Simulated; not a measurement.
**FeSi: the cell at several levels of theory**

Aim: relax FeSi, database structure with PBE and r2SCAN and see how far the functionals disagree on the cell.

The runs shown are made with an electronic-structure code. PAW datasets, plane waves, zero pressure. The values are computed, spin-unpolarised, and not measurements.

**1. The cell**

It is cubic, P2_13 (No. 198); a = 4.402 Å in the conventional setting, 10.66 Å³ an atom. Fe has 7 Si at 2.25–2.47 Å; Si has 7 Fe at 2.25–2.47 Å.

Structure file:

```xyz
8
Lattice="4.4022 0.0000 0.0000 0.0000 4.4022 0.0000 0.0000 0.0000 4.4022" Properties=species:S:1:pos:R:3 pbc="T T T"
Fe    3.7995    2.8038    1.5984
Fe    2.8038    1.5984    3.7995
Fe    1.5984    3.7995    2.8038
Fe    0.6027    0.6027    0.6027
Si    0.6986    1.5025    2.8997
Si    1.5025    2.8997    0.6986
Si    2.8997    0.6986    1.5025
Si    3.7036    3.7036    3.7036
```

**2. Relaxing with PBE**

Contents of input.yaml:

```yaml
crystal:
  lattice:
    - [4.40220979, 0.0, 0.0]
    - [0.0, 4.40220979, 0.0]
    - [0.0, 0.0, 4.40220979]
  atoms:
    - { symbol: Fe, position: [0.86308769, 0.63691231, 0.36308769] }
    - { symbol: Fe, position: [0.63691231, 0.36308769, 0.86308769] }
    - { symbol: Fe, position: [0.36308769, 0.86308769, 0.63691231] }
    - { symbol: Fe, position: [0.13691231, 0.13691231, 0.13691231] }
    - { symbol: Si, position: [0.15869827, 0.34130173, 0.65869827] }
    - { symbol: Si, position: [0.34130173, 0.65869827, 0.15869827] }
    - { symbol: Si, position: [0.65869827, 0.15869827, 0.34130173] }
    - { symbol: Si, position: [0.84130173, 0.84130173, 0.84130173] }
kpoints:
  mp_grid: { grid: [6, 6, 6] }
hamiltonian:
  xc: pbe
scf:
  occupations: { method: fermi_dirac, width: 0.02 }
relax:
  f_tol: 0.005
  cell: {}
```

On the command line:

```
$ dft run input.yaml --threads 4 --pin off --max-ram 5529MiB --backend cpu --events-out ev --progress --plain --runs-dir out
```

After this run come: r2SCAN: cell and atoms.

Before running it: what results should come out? Wanted: for each run, a; volume; space group; SCF geometries.

The runs gave:

```
 level  a (Å)  volume (Å³/atom)  space group  SCF geometries
   PBE  4.448            10.998        P2_13               6
r2SCAN  4.403            10.670        P2_13               5
```

What this shows: The first relaxation changed the volume by +3.1 % from the start. r2SCAN gives the smallest cell and PBE the largest; they differ by 3.1 % in volume, a mean of 1.0 % in length. A measured a is 4.495 Å (quoted in “Structural investigations on \epsilon-FeGe at high pressure and low temperature”, 2007, arxiv:cond-mat/0703031); the misses are PBE -1.1 %, r2SCAN -2.0 %. 4 values of this kind are on record (4.4845 to 4.495 Å); this one was drawn at random. The calculation is for a static lattice, without the thermal expansion and zero-point motion that a measured cell holds.

**Sources of the measured values.**

From “Structural investigations on \epsilon-FeGe at high pressure and low temperature”, 2007, arxiv:cond-mat/0703031, for a bulk crystal of FeSi: lattice constant a 4.495 Å.

Wall time of the runs with 8 atoms in the input: PBE relaxation, 13 s; r2SCAN relaxation, 27 s. They ran on 4 threads of Arm Neoverse V2. Each time covers all that its run computed. The hosts were shared, so the times are rough. The program was a development build.
